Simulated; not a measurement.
# BeBH (singlet): one geometry, many settings at distance B1–Be2 = 3.329 Å

What do other methods and options give for BeBH (singlet) at this geometry, and how long do they take?

Computed with an electronic-structure code, Gaussian basis. Level: the settings change from run to run.

52 further runs of the same task are left out: 33 for a known fault of the program, 13 that didn't finish, 6 set aside as unsound or not needed. Runs told in other sessions of the task aren't counted.

## 1. What is computed

The geometry derives from a PBE0/def2-TZVP stationary point (not a proven minimum). One bond is set to the value named and the two fragments are kept rigid.

3 atoms, charge 0, spin multiplicity 1.

Atoms are counted from 1 here; the program's logs count them from 0.

Bond lengths: Be2–H3 1.345 Å.

## 2. BCCD(T) on RHF/x2c-TZVPPall

File in.yaml:

```yaml
crystal:
  periodic: [false, false, false]
  atoms:
    - {symbol: B, position_ang: [0.000000, 0.000000, 2.667560]}
    - {symbol: Be, position_ang: [0.000000, 0.000000, -0.661440]}
    - {symbol: H, position_ang: [0.000000, 0.000000, -2.006119]}
basis:
  gaussian: {orbitals: x2c-TZVPPall, fitting: {mean_field: def2-universal-jkfit}}
magnetization: {spin_polarized: false}
correlation: {method: bccd_t, electrons: all}
scf: {omitted_lower_state_checks: [cluster_reference]}
```

Launch:

```bash
dft run in.yaml --threads 1 --pin off --events-out ev --progress --plain --max-ram 2393MiB
```

Standard output, cut to the lines that bear on the results:

```text
Functional definition: HF
  name "HF"
  cite "Fock, Z. Phys. 61, 126 (1930) doi:10.1007/BF01340294"
  parent pbe
[...]
144 factors; integrals over basis functions are off by at most 3.3e0 eV
[...]
mean field -1079.23059805 eV, -39.6609929494 hartree, gradient 1.8e-6 eV, S^2 0.000000; 0 other end points of the search recorded, 0 dependent functions left out; unrestricted orbitals would lower it
reference -1079.23059805 eV, -39.6609929494 hartree; 5, 5 occupied and 59, 59 virtual orbitals, 144 factors
second order -4.12160288 eV of doubles, -0.00000000 eV of singles
cycle   1  -4.91440028 eV  change   -7.9e-1 eV  update   1.1e-1
[...]
cycle  14  -5.43347716 eV  change   -2.0e-6 eV  update   1.4e-6
perturbative correction -0.20697154 eV, -0.0076060638 hartree
Total energy: -1084.87104675 eV, -39.8682756159 hartree
Relativity: scalar
Checks for a lower state left out: cluster_reference
```

Run time: 0.79 s. Hardware: 1 thread of Intel Xeon at 2.60GHz, shared host.

From the report: correlation -5.6404 eV; largest double amplitude 0.24.

## 3. CCSD on RHF/x2c-TZVPPall

in.yaml: that of step 2 with these lines changed.

```diff
@@ -7,5 +7,5 @@
 basis:
-  gaussian: {orbitals: x2c-TZVPPall, fitting: {mean_field: def2-universal-jkfit}}
+  gaussian: {orbitals: x2c-TZVPPall}
 magnetization: {spin_polarized: false}
-correlation: {method: bccd_t, electrons: all}
+correlation: {method: ccsd, electrons: valence}
 scf: {omitted_lower_state_checks: [cluster_reference]}
```

Same command.

Standard output, cut to the lines that bear on the results:

```text
Functional definition: HF
  name "HF"
  cite "Fock, Z. Phys. 61, 126 (1930) doi:10.1007/BF01340294"
  parent pbe
[...]
416 factors; integrals over basis functions are off by at most 1.2e-3 eV
[...]
mean field -1079.22990396 eV, -39.6609674422 hartree, gradient 4.1e-6 eV, S^2 0.000000; 0 other end points of the search recorded, 0 dependent functions left out; unrestricted orbitals would lower it
1 core orbitals not correlated: weight in the atoms' cores, before any rotation towards them, 1.000 or more for the frozen orbitals, at most 0.000 for the correlated occupied ones
reference -1079.22990396 eV, -39.6609674422 hartree; 4, 4 occupied and 59, 59 virtual orbitals, 416 factors
second order -3.78053341 eV of doubles, -0.00000000 eV of singles
cycle   1  -4.50371328 eV  change   -7.2e-1 eV  update   1.1e-1
[...]
cycle  14  -5.05205072 eV  change   -2.7e-7 eV  update   1.1e-6
Total energy: -1084.28195468 eV, -39.8466268817 hartree
Relativity: scalar
Checks for a lower state left out: cluster_reference
```

Wall time 0.79 s (1 thread of Intel Xeon at 2.60GHz, shared host).

From the report: correlation -5.0521 eV; T1 0.028; largest double amplitude 0.25.

## 4. CASSCF(8,5)/def2-mTZVP

File in.yaml:

```yaml
crystal:
  periodic: [false, false, false]
  atoms:
    - {symbol: B, position_ang: [0.000000, 0.000000, 2.667560]}
    - {symbol: Be, position_ang: [0.000000, 0.000000, -0.661440]}
    - {symbol: H, position_ang: [0.000000, 0.000000, -2.006119]}
basis:
  gaussian: {orbitals: def2-mTZVP}
correlation: {active_space: {window: {electrons: 8, orbitals: 5}, states: [{multiplicity: 1, weights: [1, 1, 1, 1]}], root: 2}}
```

Launched as before.

Standard output, cut to the lines that bear on the results:

```text
Functional definition: HF
  name "HF"
  cite "Fock, Z. Phys. 61, 126 (1930) doi:10.1007/BF01340294"
  parent pbe
[...]
588 factors; integrals over basis functions are off by at most 2.0e-7 eV
[...]
mean field -1078.82159090 eV, -39.6459622141 hartree, gradient 3.0e-6 eV, S^2 0.000000; 3 other end points of the search recorded, 0 dependent functions left out
reference -1078.82159090 eV, -39.6459622141 hartree; 5, 5 occupied and 28, 28 virtual orbitals, 588 factors
state -1078.85661321 eV, -39.6472492601 hartree
state -1077.69173422 eV, -39.6044407468 hartree
state -1074.75353719 eV, -39.4964639977 hartree
state -1071.87332085 eV, -39.3906179995 hartree
[...]
Total energy: -1074.75353719 eV, -39.4964639977 hartree
```

Wall time 1.1 s (1 thread of Intel Xeon at 2.60GHz, shared host).

From the report: 25 determinants; active occupations (of the averaged states) 2.00, 1.95, 1.75, 1.29, 1.01.

## 5. CCSDT(Q)/B on UHF/cc-pVDZ

File in.yaml:

```yaml
crystal:
  periodic: [false, false, false]
  atoms:
    - {symbol: B, position_ang: [0.000000, 0.000000, 2.667560]}
    - {symbol: Be, position_ang: [0.000000, 0.000000, -0.661440]}
    - {symbol: H, position_ang: [0.000000, 0.000000, -2.006119]}
basis:
  gaussian: {orbitals: cc-pVDZ}
magnetization: {spin_polarized: true, initial_magnetization: 0}
correlation: {method: ccsdt_q_b, electrons: outside_noble_gas}
accuracy: high
```

Same command.

Standard output, cut to the lines that bear on the results:

```text
Functional definition: HF
  name "HF"
  cite "Fock, Z. Phys. 61, 126 (1930) doi:10.1007/BF01340294"
  parent pbe
[...]
630 factors; integrals over basis functions are off by at most 9.0e-9 eV
[...]
mean field -1079.76506638 eV, -39.6806342983 hartree, gradient 2.1e-8 eV, S^2 0.980228; 28 other end points of the search recorded, 0 dependent functions left out
determinant -1079.76506638 eV, -39.6806342983 hartree, with singles and doubles -1082.53269457 eV, -39.7823427583 hartree
determinant -1079.75935724 eV, -39.6804244915 hartree, with singles and doubles -1082.43374565 eV, -39.7787064526 hartree
determinant -1079.74313681 eV, -39.6798284015 hartree, with singles and doubles -1082.68818989 eV, -39.7880571059 hartree
determinant -1077.48246531 eV, -39.5967502563 hartree, with singles and doubles -1080.14528217 eV, -39.6946069710 hartree
[...]
determinant -1076.38232467 eV, -39.5563208335 hartree, with singles and doubles -1081.40295619 eV, -39.7408256385 hartree
determinant -1079.76506638 eV, -39.6806342983 hartree, with singles and doubles -1082.75669640 eV, -39.7905746740 hartree
determinant -1079.75935724 eV, -39.6804244915 hartree, with singles and doubles -1082.43720342 eV, -39.7788335233 hartree
determinant -1079.74313681 eV, -39.6798284015 hartree, with singles and doubles -1082.75679225 eV, -39.7905781962 hartree
2 core orbitals not correlated: weight in the atoms' cores, before any rotation towards them, 1.000 or more for the frozen orbitals, at most 0.000 for the correlated occupied ones
reference -1079.74313681 eV, -39.6798284015 hartree; 3, 3 occupied and 28, 28 virtual orbitals, 630 factors
second order -1.87161206 eV of doubles, -0.00000000 eV of singles
cycle   1  -2.43961401 eV  change   -5.7e-1 eV  update   8.1e-2
[...]
cycle  46  -3.24306003 eV  change   1.7e-10 eV  update  8.0e-11
perturbative correction -0.01383421 eV, -0.0005083977 hartree
Total energy: -1083.00003105 eV, -39.7995170572 hartree
```

Run time: 11 s. Hardware: 1 thread of Intel Xeon at 2.60GHz, shared host.

From the report: ⟨S²⟩ of the determinant 0.811 (pure singlet: 0.00); correlation -3.2569 eV; T1 0.132; largest double amplitude 0.47. The determinant of CCSDT(Q)/B (⟨S²⟩ 0.81) is far from a pure spin state, so its energy mixes those of several spin states; high orders of coupled cluster remove much of that, low ones don't.

## 6. CCSDT(Q)/B/6-31G*

in.yaml: that of step 5 with these lines changed.

```diff
@@ -7,5 +7,6 @@
 basis:
-  gaussian: {orbitals: cc-pVDZ}
+  gaussian: {orbitals: "6-31G*"}
 magnetization: {spin_polarized: true, initial_magnetization: 0}
-correlation: {method: ccsdt_q_b, electrons: outside_noble_gas}
-accuracy: high
+hamiltonian: {xc: {name: PBE}, pseudopotentials: {relativity: scalar}}
+correlation: {method: ccsdt_q_b, electrons: valence}
+scf: {omitted_lower_state_checks: [cluster_reference]}
```

Same command.

Standard output, cut to the lines that bear on the results:

```text
Functional definition: PBE
  name "PBE"
  cite "Perdew, Burke & Ernzerhof, Phys. Rev. Lett. 77, 3865 (1996) doi:10.1103/PhysRevLett.77.3865"
  parent pbe
[...]
522 factors; integrals over basis functions are off by at most 2.5e-7 eV
[...]
mean field -1084.34320276 eV, -39.8488777073 hartree, gradient 6.7e-7 eV, S^2 0.319594; 17 other end points of the search recorded, 0 dependent functions left out
1 core orbitals not correlated: weight in the atoms' cores, before any rotation towards them, 1.000 or more for the frozen orbitals, at most 0.000 for the correlated occupied ones
reference -1078.50027628 eV, -39.6341541194 hartree; 4, 4 occupied and 27, 27 virtual orbitals, 522 factors
second order -2.69086637 eV of doubles, -0.24863942 eV of singles
cycle   1  -3.44318729 eV  change   -5.1e-1 eV  update   1.1e-1
[...]
cycle  30  -4.21883339 eV  change    2.8e-7 eV  update   4.6e-7
perturbative correction -0.00682371 eV, -0.0002507669 hartree
Total energy: -1082.72593338 eV, -39.7894441537 hartree
Relativity: scalar
Checks for a lower state left out: cluster_reference
```

It took 13 s on 1 thread of Intel Xeon at 2.60GHz, shared host.

From the report: ⟨S²⟩ of the determinant 0.320 (pure singlet: 0.00); correlation -4.2257 eV; T1 0.107; largest double amplitude 0.20. The orbitals are Kohn-Sham ones, so correlation energy and T1 don't compare with those on Hartree-Fock orbitals.

## 7. All runs side by side

Where basis and cores are those of an earlier FCI/cc-pVDZ run (-1082.9990 eV), and the records show the same count of frozen orbitals and kind of state, the miss against it is given; a blank cell means that this couldn't be shown.

| level | correlated | functions | energy (eV) | from FCI (meV) | time |
| --- | --- | --- | --- | --- | --- |
| BCCD(T) on RHF/x2c-TZVPPall | all | 64 | -1084.8710 |  | 0.79 s |
| CCSD on RHF/x2c-TZVPPall | valence | 64 | -1084.2820 |  | 0.79 s |
| CASSCF(8,5)/def2-mTZVP (excited root 2 of an average) |  | 33 | -1074.7535 |  | 1.1 s |
| CCSDT(Q)/B on UHF/cc-pVDZ | outside noble gas | 33 | -1083.0000 | -1.0 | 11 s |
| CCSDT(Q)/B/6-31G* (on PBE orbitals, relativity set) | valence | 32 | -1082.7259 |  | 13 s |

## 8. What came out

| quantity | value |
| --- | --- |
| runs | 5 |
| quickest | BCCD(T) on RHF/x2c-TZVPPall, 0.79 s |
| slowest | CCSDT(Q)/B/6-31G* (on PBE orbitals, relativity set), 13 s |

In words: Total energies in different bases, with other cores or another treatment of relativity can't be set against each other. CCSDT(Q)/B/6-31G* (on PBE orbitals, relativity set) took 16 times as long as BCCD(T) on RHF/x2c-TZVPPall; the jobs differ in more than the method.
